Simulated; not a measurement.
# YbCu2Si2 (I4/mmm): equation of state, part 3 of 4

Aim: the bulk modulus of YbCu2Si2 (I4/mmm) from energies at several volumes around the relaxed one, with shape and atoms relaxed at each.

DFT PBE, scalar-relativistic, plane waves, PAW. Earlier steps stand in the parts before.

## 4. Scaling the volume by 0.960

Contents of input.yaml:

```yaml
crystal:
  lattice:
    - [-1.9637943271, 1.9637943271, 4.9288756929]
    - [1.9637943271, -1.9637943271, 4.9288756929]
    - [1.9637943271, 1.9637943271, -4.9288756929]
  atoms:
    - { symbol: Yb, position: [0.0, 0.0, 0.0] }
    - { symbol: Si, position: [0.6172079598, 0.6172079598, 0.0] }
    - { symbol: Si, position: [0.3827920402, 0.3827920402, 0.0] }
    - { symbol: Cu, position: [0.75, 0.25, 0.5] }
    - { symbol: Cu, position: [0.25, 0.75, 0.5] }
basis:
  ecutwfc: 420
  ecutrho_ratio: 4
kpoints:
  mp_grid: { grid: [14, 14, 14] }
hamiltonian:
  xc: pbe
scf:
  occupations: { method: gaussian, width: 0.05 }
output:
  forces: true
  stress: true
  eigenvalues: true
relax:
  f_tol: 0.01
  max_steps: 40
  cell: { stress_tol: 0.1, fix: [volume] }
```

Started as:

```bash
dft run input.yaml --threads 2 --pin off --max-ram 5120MiB --backend cpu --events-out ev --progress --plain --runs-dir out
```

Output:

```text
Warning: RAYON_NUM_THREADS=2 ignored (pool sized by the plan → 2); use --threads N
basis.fft_grid_basis auto: the FFT boxes are laid along the combinations [[1, 0, 1], [0, 1, 1], [0, 0, 1]] of the cell's own vectors, 3.928, 3.928 and 5.657 Å long. The dense box has 27×27×40 points. Along the cell's own vectors, as sized, it would have 40×40×40, 2.19 times as many. Of the 16 symmetry operations that the crystal satisfies within crystal.symmetry.tolerance (time reversal apart; of a slab, those that keep its plane) the dense box along the cell's own vectors carries 16, and the one as laid loses 12 of those. basis.fft_grid_basis: typed keeps the cell's own vectors: state it where this run's energies or levels are differenced outside the engine with another run's, or held beside a run that keeps those vectors.
Engine: dft, x86_64-unknown-linux-gnu
Pseudopotentials: kind: paw
Pseudopotential: Yb, paw, valence charge 24, recommended cutoff 420 eV (normal), Yb.paw
Pseudopotential: Si, paw, valence charge 4, recommended cutoff 420 eV (normal), Si.paw
Pseudopotential: Cu, paw, valence charge 19, recommended cutoff 420 eV (normal), Cu.paw
Functional definition: PBE
  parameter kappa = 0.804
  parameter beta = 0.06672455060314922
  exchange = pbe_x(kappa = kappa, mu = beta*pi^2/3)
  correlation = pbe_c(beta = beta)
Crystal: 5 atoms, lattice volume = 76.033 Å³
Basis set: ecut = 420 eV, 1517 PW (Γ), FFT grids on a1+a3, a2+a3, a3, exchange–correlation on 54×54×80 points (8 copies of the dense FFT grid, shifted against one another)
Bands: 42, of which v1, the nominal top of the filled ones, is band 35 counted from 1 (34 counted from 0)
Symmetry: 16 space group operations
Space group: I4/mmm (ITA 139), of the structure as read, at distance tolerance 4.2e-5 Å
k-points: 244 of 2744
Non-local potential: Yb, projectors of the file, l = 0: 3, l = 1: 2, l = 2: 2, l = 3: 3
Non-local potential: Si, projectors of the file, l = 0: 2, l = 1: 2, l = 2: 2
Non-local potential: Cu, projectors of the file, l = 0: 3, l = 1: 2, l = 2: 3, l = 3: 1
PAW form: soft (Blöchl's): semilocal exchange-correlation on the pseudo side does not see the compensation charge
PAW one-centre angular grid: Yb, 590 points (default); XC on 64 Gauss nodes
PAW one-centre angular grid: Si, 110 points (default); XC on 64 Gauss nodes
PAW one-centre angular grid: Cu, 590 points (default); XC on 64 Gauss nodes
Initial density: superposition of atomic densities (neutral atoms: chi_scale 0, normalization atom), corrected by the library's trained network
Initial wavefunctions: pseudopotential atomic-orbital guess
Functional: x = pbe(κ = 0.804, μ = 0.2195149727645171), c = pbe(β = 0.06672455060314922)
SCF iter   1: F=—  HF=-28319.412842 eV  |F-HF|=—  |Δ(HF+E_count)|=         —  Δρ=1.34e-2  dr2=1.38e-1  ethr=1.77e-3  ⟨swp⟩=6.1  Hψ=46350  notcnv=0  defer=53
preconditioner: auto → Kerker (q_TF=auto, 2.691 Å⁻¹)  [metal: Δε(μ)=0.006 eV  Ē_g=9.090 eV  σ=0.050 eV  W_gap=0.06  n_scr=32 (ndim 8)  ℏωp=30.7 eV  f_vac=0.000  D(μ)=2.55/eV (n_scr^D=14)]
SCF iter   2: F=—  HF=-28319.404580 eV  |F-HF|=—  |Δ(HF+E_count)|=   8.26e-3  Δρ=5.19e-3  dr2=2.48e-2  ethr=1.97e-4  ⟨swp⟩=2.0  Hψ=16676  notcnv=0  defer=371
SCF iter   3: F=—  HF=-28319.402577 eV  |F-HF|=—  |Δ(HF+E_count)|=   2.00e-3  Δρ=2.32e-3  dr2=6.11e-3  ethr=3.55e-5  ⟨swp⟩=1.7  Hψ=12566  notcnv=0  defer=371
SCF iter   4: F=—  HF=-28319.401931 eV  |F-HF|=—  |Δ(HF+E_count)|=   6.45e-4  Δρ=4.03e-4  dr2=1.92e-4  ethr=8.73e-6  ⟨swp⟩=2.2  Hψ=14122  notcnv=0  defer=371
SCF iter   5: F=—  HF=-28319.402024 eV  |F-HF|=—  |Δ(HF+E_count)|=   9.28e-5  Δρ=4.13e-4  dr2=8.19e-5  ethr=2.75e-7  ⟨swp⟩=2.0  Hψ=17609  notcnv=0  defer=371
SCF iter   6: F=—  HF=-28319.401985 eV  |F-HF|=—  |Δ(HF+E_count)|=   3.96e-5  Δρ=1.46e-4  dr2=1.83e-5  ethr=1.17e-7  ⟨swp⟩=2.0  Hψ=17705  notcnv=0  defer=371
SCF iter   7: F=—  HF=-28319.401970 eV  |F-HF|=—  |Δ(HF+E_count)|=   1.45e-5  Δρ=7.09e-5  dr2=3.77e-6  ethr=2.61e-8  ⟨swp⟩=2.1  Hψ=17158  notcnv=0  defer=371
SCF iter   8: F=—  HF=-28319.401969 eV  |F-HF|=—  |Δ(HF+E_count)|=   1.13e-6  Δρ=1.77e-5  dr2=2.58e-7  ethr=5.39e-9  ⟨swp⟩=2.0  Hψ=15323  notcnv=0  defer=371
SCF iter   9: F=—  HF=-28319.401969 eV  |F-HF|=—  |Δ(HF+E_count)|=   1.93e-7  Δρ=1.41e-5  dr2=1.53e-7  ethr=1.43e-10  ⟨swp⟩=11.4  Hψ=61333  notcnv=0
SCF iter  10: F=-28319.401969 eV  HF=-28319.401969 eV  |F-HF|=6.50e-9  |Δ(HF+E_count)|=   1.32e-8  Δρ=2.39e-6  dr2=5.28e-9  ethr=1.43e-10  ⟨swp⟩=4.5  Hψ=36793  notcnv=0
SCF 1 converged in 10 iterations: F = -28319.401969 eV  dr2 = 5.28e-9
relax step   1: F+E_penalty+E_count = -28319.40196869 eV  Δ(F+E_penalty+E_count) = +0.000e0 eV  max|allowed force component| = 2.410e-2 eV/Å  Δτ_max = 0.0000 Å  P = +4.563 GPa  Ω = 76.033 Å³  fix = [volume]  reactions: volume +4.563 GPa  (10 SCF iters, dr2 threshold 1.00e-7 eV, accepted)
Initial density: handed on by an earlier stage of this run
Initial wavefunctions: those handed on with the density
iter 1 solved again at ethr=6.23e-8 eV; its pass at ethr=3.10e-3 eV (dr2=4.36e-5 eV) is discarded
SCF iter   1: F=—  HF=-28319.402148 eV  |F-HF|=—  |Δ(HF+E_count)|=         —  Δρ=2.40e-4  dr2=3.55e-5  ethr=6.23e-8  ⟨swp⟩=3.1  Hψ=55248  notcnv=0
preconditioner: auto → Kerker (q_TF=auto, 2.691 Å⁻¹)  [metal: Δε(μ)=0.010 eV  Ē_g=9.050 eV  σ=0.050 eV  W_gap=0.11  n_scr=32 (ndim 8)  ℏωp=30.7 eV  f_vac=0.000  D(μ)=2.97/eV (n_scr^D=32)]
SCF iter   2: F=—  HF=-28319.402130 eV  |F-HF|=—  |Δ(HF+E_count)|=   1.73e-5  Δρ=1.03e-4  dr2=8.26e-6  ethr=5.07e-8  ⟨swp⟩=1.0  Hψ=10248  notcnv=0
SCF iter   3: F=—  HF=-28319.402129 eV  |F-HF|=—  |Δ(HF+E_count)|=   1.01e-6  Δρ=2.57e-5  dr2=8.19e-7  ethr=1.18e-8  ⟨swp⟩=2.1  Hψ=14697  notcnv=0
SCF iter   4: F=—  HF=-28319.402129 eV  |F-HF|=—  |Δ(HF+E_count)|=   1.27e-7  Δρ=2.01e-5  dr2=3.05e-7  ethr=1.17e-9  ⟨swp⟩=2.0  Hψ=17457  notcnv=0
iter 5 did not close the SCF: its close was put off for the readings that it lacked (scf_convergence_deferred on its scf_iter line)
SCF iter   5: F=-28319.402129 eV  HF=-28319.402129 eV  |F-HF|=3.12e-8  |Δ(HF+E_count)|=   4.29e-8  Δρ=5.97e-6  dr2=3.66e-8  ethr=4.36e-10  ⟨swp⟩=2.0  Hψ=14276  notcnv=0
SCF iter   6: F=-28319.402129 eV  HF=-28319.402129 eV  |F-HF|=3.25e-8  |Δ(HF+E_count)|=   1.24e-8  Δρ=4.10e-6  dr2=1.33e-8  ethr=5.23e-11  ⟨swp⟩=4.0  Hψ=49690  notcnv=0
SCF 2 converged in 6 iterations: F = -28319.402129 eV  dr2 = 1.33e-8
relax step   2: F+E_penalty+E_count = -28319.40212901 eV  Δ(F+E_penalty+E_count) = -1.603e-4 eV  max|allowed force component| = 1.727e-2 eV/Å  Δτ_max = 0.0014 Å  P = +4.539 GPa  Ω = 76.033 Å³  energy of the carried Pulay correction = +1.822e-17 eV  fix = [volume]  reactions: volume +4.539 GPa  (6 SCF iters, dr2 threshold 7.07e-8 eV, accepted)
iter 1 solved again at ethr=3.16e-8 eV; its pass at ethr=3.10e-3 eV (dr2=2.21e-5 eV) is discarded
SCF iter   1: F=—  HF=-28319.402180 eV  |F-HF|=—  |Δ(HF+E_count)|=         —  Δρ=1.62e-4  dr2=1.86e-5  ethr=3.16e-8  ⟨swp⟩=3.1  Hψ=54017  notcnv=0
preconditioner: auto → Kerker (q_TF=auto, 2.691 Å⁻¹)  [metal: Δε(μ)=0.005 eV  Ē_g=9.049 eV  σ=0.050 eV  W_gap=0.05  n_scr=32 (ndim 8)  ℏωp=30.7 eV  f_vac=0.000  D(μ)=2.93/eV (n_scr^D=32)]
SCF iter   2: F=—  HF=-28319.402164 eV  |F-HF|=—  |Δ(HF+E_count)|=   1.56e-5  Δρ=7.18e-5  dr2=5.78e-6  ethr=2.65e-8  ⟨swp⟩=1.0  Hψ=10253  notcnv=0
SCF iter   3: F=—  HF=-28319.402163 eV  |F-HF|=—  |Δ(HF+E_count)|=   9.91e-7  Δρ=2.06e-5  dr2=5.91e-7  ethr=8.25e-9  ⟨swp⟩=2.0  Hψ=12868  notcnv=0
SCF iter   4: F=—  HF=-28319.402163 eV  |F-HF|=—  |Δ(HF+E_count)|=   8.55e-8  Δρ=1.79e-5  dr2=2.15e-7  ethr=8.45e-10  ⟨swp⟩=2.0  Hψ=18162  notcnv=0
SCF iter   5: F=—  HF=-28319.402163 eV  |F-HF|=—  |Δ(HF+E_count)|=   3.02e-8  Δρ=4.93e-6  dr2=2.24e-8  ethr=3.07e-10  ⟨swp⟩=2.0  Hψ=14733  notcnv=0
SCF iter   6: F=-28319.402163 eV  HF=-28319.402163 eV  |F-HF|=1.29e-8  |Δ(HF+E_count)|=   7.16e-9  Δρ=2.39e-6  dr2=4.84e-9  ethr=2.66e-11  ⟨swp⟩=5.9  Hψ=47260  notcnv=0
SCF 3 converged in 6 iterations: F = -28319.402163 eV  dr2 = 4.84e-9
relax step   3: F+E_penalty+E_count = -28319.40216320 eV  Δ(F+E_penalty+E_count) = -3.419e-5 eV  max|allowed force component| = 3.931e-3 eV/Å  Δτ_max = 0.0012 Å  P = +4.523 GPa  Ω = 76.033 Å³  energy of the carried Pulay correction = +9.111e-18 eV  fix = [volume]  reactions: volume +4.523 GPa  (6 SCF iters, dr2 threshold 1.86e-8 eV, accepted)
Initial wavefunctions: pseudopotential atomic-orbital guess (no wavefunctions were taken with the density)
iter 1 solved again at ethr=1.13e-8 eV; its pass at ethr=3.10e-3 eV (dr2=7.88e-6 eV) is discarded
SCF iter   1: F=—  HF=-28319.402132 eV  |F-HF|=—  |Δ(HF+E_count)|=         —  Δρ=1.20e-4  dr2=2.34e-7  ethr=1.13e-8  ⟨swp⟩=4.6  Hψ=85809  notcnv=0
preconditioner: auto → Kerker (q_TF=auto, 2.691 Å⁻¹)  [metal: Δε(μ)=0.005 eV  Ē_g=9.050 eV  σ=0.050 eV  W_gap=0.05  n_scr=32 (ndim 8)  ℏωp=30.7 eV  f_vac=0.000  D(μ)=2.93/eV (n_scr^D=32)]
SCF iter   2: F=—  HF=-28319.402152 eV  |F-HF|=—  |Δ(HF+E_count)|=   2.04e-5  Δρ=6.07e-5  dr2=5.94e-8  ethr=3.34e-10  ⟨swp⟩=2.0  Hψ=17005  notcnv=0
SCF iter   3: F=—  HF=-28319.402164 eV  |F-HF|=—  |Δ(HF+E_count)|=   1.17e-5  Δρ=2.75e-6  dr2=5.82e-10  ethr=8.48e-11  ⟨swp⟩=2.0  Hψ=15766  notcnv=0
iter 4 did not close the SCF: its close was put off for the readings that it lacked (scf_convergence_deferred on its scf_iter line)
SCF iter   4: F=-28319.402164 eV  HF=-28319.402164 eV  |F-HF|=1.46e-10  |Δ(HF+E_count)|=   2.11e-8  Δρ=4.81e-7  dr2=1.14e-10  ethr=1.00e-12  ⟨swp⟩=2.2  Hψ=18893  notcnv=0
iter 5 did not close the SCF: its close was put off for the readings that it lacked (scf_convergence_deferred on its scf_iter line)
SCF iter   5: F=-28319.402164 eV  HF=-28319.402164 eV  |F-HF|=1.09e-11  |Δ(HF+E_count)|=  3.64e-12  Δρ=1.88e-7  dr2=3.01e-11  ethr=1.00e-12  ⟨swp⟩=1.0  Hψ=10248  notcnv=0
SCF iter   6: F=-28319.402164 eV  HF=-28319.402164 eV  |F-HF|=1.46e-11  |Δ(HF+E_count)|=  3.64e-12  Δρ=1.69e-7  dr2=2.71e-11  ethr=1.00e-12  ⟨swp⟩=4.2  Hψ=43419  notcnv=0
SCF 4 converged in 6 iterations: F = -28319.402164 eV  dr2 = 2.71e-11
relax step   4: F+E_penalty+E_count = -28319.40216391 eV  Δ(F+E_penalty+E_count) = -7.093e-7 eV  max|allowed force component| = 3.948e-3 eV/Å  Δτ_max = 0.0000 Å  P = +4.523 GPa  Ω = 76.033 Å³  fix = [volume]  reactions: volume +4.523 GPa  stress off target by 1.21e-2 GPa on what of the cell is left free  SCF on the basis re-selected at this cell (its energy is not comparable with the rows above)  (6 SCF iters)
basis re-selected at this cell: Δ(F+E_penalty+E_count) = -7.093e-7 eV, ΔP = -0.000 GPa vs the last step (what re-selecting the basis moved, of the pressure what is left beyond the Pulay correction that the steps carried, after the strain that the cell walked since its last selection, with what the two solves' SCF thresholds leave and, on support functions, any second-order correction that the steps lacked; it is no measure of the basis error at this ecutwfc). This SCF's stress stands 1.21e-2 GPa from its target on what of the cell is left free (relax.cell.stress_tol is 1.00e-1 GPa) and its largest allowed force component is 3.95e-3 eV/Å (relax.f_tol is 1.00e-2 eV/Å): within both
SCF converged after 6 iterations
Free energy (F): -28319.402164 eV
Harris-Foulkes:  -28319.402164 eV  (|F-HF|=1.46e-11)
Internal energy: -28319.398501 eV  (E = F + TS)
E sigma→0 (E₀):  -28319.400333 eV
Entropy (-TS):   -0.003663 eV (-0.733 meV/atom)
Fermi energy:    14.210436 eV
--- Per-component energies (eV) ---
  E_band       = -686.175577
  E_kinetic    = 1047.658275
  E_local      = -15869.622222  (includes V_loc(G=0)·N_el)
  E_nonlocal   = 1357.894060
  E_hartree    = 7041.115757
  E_xc         = -461.056572
  E_vxc        = -539.077388  (∫ρ·V_xc dr)
  E_paw        = -11689.717334  (= ΣΔE_a)
  E_vpaw       = -765.260127  (= ΣTr[D̂ρ^β])
  E_aug_tail   = 0.000595  (compensation charges beyond the density's cutoff)
  E_ewald      = -9745.671061
  E_smearing   = -0.003663  (= −TS)
  E_closure    = -0.000000  (closes the sum)
  Σ components = -28319.402164   (vs F -28319.402164, Δ=0.00e0)
--- Forces (eV/Å), atoms counted from 1 ---
  atom   1  Yb     0.00000000     0.00000000    -0.00000000
  atom   2  Si     0.00000000    -0.00000000    -0.00394766
  atom   3  Si     0.00000000    -0.00000000     0.00394766
  atom   4  Cu     0.00000000    -0.00000000     0.00000000
  atom   5  Cu     0.00000000    -0.00000000     0.00000000
  max |Σ_I F_I| component: 4.16e-17 eV/Å
--- Stress (GPa, compression-positive) ---
        4.529316      -0.000000       0.000000
       -0.000000       4.529316       0.000000
       -0.000000      -0.000000       4.511214
  P = ⅓ Tr σ = 4.5233 GPa (45.233 kbar)
--- Band table (eV; the first three rows and the last of 244) ---
  k-point 0: bands = ["-99.1579", "-99.1552", "-56.5343", "-56.5307", "-56.5170", "-56.5170", "-56.4977", "-56.4977", "-36.9102", "-9.2363", "-9.1857", "-9.1857", "2.9034", "7.2848", "8.0266", "9.7885", "9.7885", "9.9090", "10.5798", "10.7649", "10.7649", "10.8675", "11.1378", "11.2007", "11.6449", "12.8041", "12.8041", "13.6950", "13.6950", "13.8380", "13.8539", "13.9359", "13.9359", "13.9449", "14.1690", "15.4462", "15.4462", "17.2081", "18.2398", "18.2619", "18.3004", "19.8997"]
  k-point 1: bands = ["-99.1578", "-99.1552", "-56.5342", "-56.5308", "-56.5171", "-56.5159", "-56.4988", "-56.4976", "-36.9099", "-9.2349", "-9.1929", "-9.1911", "3.0034", "7.2719", "8.1071", "9.6983", "9.8148", "9.9532", "10.4484", "10.7262", "10.8566", "10.9399", "11.1268", "11.1719", "11.4790", "12.6728", "12.7585", "13.5933", "13.6583", "13.8608", "13.8678", "13.9321", "13.9349", "13.9466", "13.9603", "14.9358", "15.9276", "17.6691", "18.1869", "18.3119", "19.0526", "19.8534"]
  k-point 2: bands = ["-99.1576", "-99.1554", "-56.5339", "-56.5311", "-56.5173", "-56.5130", "-56.5017", "-56.4974", "-36.9092", "-9.2308", "-9.2119", "-9.2063", "3.2898", "7.2425", "8.3155", "9.5009", "9.8924", "10.0329", "10.3199", "10.5094", "10.8377", "11.0781", "11.0938", "11.1267", "11.1787", "12.5023", "12.6256", "13.2098", "13.4999", "13.8567", "13.8733", "13.9010", "13.9282", "13.9329", "13.9491", "14.2806", "16.9016", "18.1812", "18.3787", "18.8184", "19.5921", "20.6939"]
  k-point 243: bands = ["-99.1578", "-99.1552", "-56.5342", "-56.5307", "-56.5170", "-56.5170", "-56.4977", "-56.4977", "-36.9101", "-9.2483", "-9.1859", "-9.1859", "4.2451", "4.4918", "8.9678", "9.7998", "9.7998", "9.9207", "10.2025", "10.6129", "10.6633", "10.6633", "11.2032", "11.6449", "12.5743", "12.5743", "13.7386", "13.8225", "13.8461", "13.8461", "13.8613", "13.8788", "14.0729", "14.0729", "14.3084", "16.7298", "16.8940", "16.8940", "17.6165", "18.1924", "19.0627", "19.0627"]
--- Relaxed structure (3 steps of the walk, 3 accepted, 1 SCFs on fresh bases) ---
  F+E_penalty+E_count = -28319.40216391 eV   max|allowed force component| = 3.948e-3 eV/Å   (the final SCF, on the basis selected at the relaxed cell)
  cell:  # Å, volume = 76.0326 Å³
    - [-1.9616728731586133, 1.9616728731586133, 4.939542136774027]
    - [1.9616728731586133, -1.9616728731586133, 4.939542136774027]
    - [1.9616728731586133, 1.9616728731586133, -4.939542136774027]
  atoms:
    - { symbol: Yb, position: [-8.798778788820239e-21, -8.798778788820245e-21, -9.653950328932006e-36] }
    - { symbol: Si, position: [0.616940655748181, 0.616940655748181, 6.871916166392717e-37] }
    - { symbol: Si, position: [0.3830593442518188, 0.3830593442518188, 1.178732728619408e-36] }
    - { symbol: Cu, position: [0.75, 0.25, 0.5] }
    - { symbol: Cu, position: [0.25, 0.75, 0.5] }
```

It took 27 s on 2 threads of AMD EPYC 9R45 (Zen 5), shared host; peak memory 0.89 GiB.

Relaxation path:

```tsv
step	energy from step 1 (meV/atom)	largest force component (eV/Å)	pressure (GPa)	volume (Å³/atom)
1	0.0	0.024	4.56	15.207
2	0.0	0.017	4.54	15.207
3	0.0	0.004	4.52	15.207
4	0.0	0.004	4.52	15.207
```

Step 1 is the start. Step 4 repeats the geometry before it on a plane-wave basis chosen anew for the final cell, which leaves the energy as it was.

Read off: volume 15.207 Å³/atom, pressure 4.52 GPa, metallic.

[end of part 3 of 4]
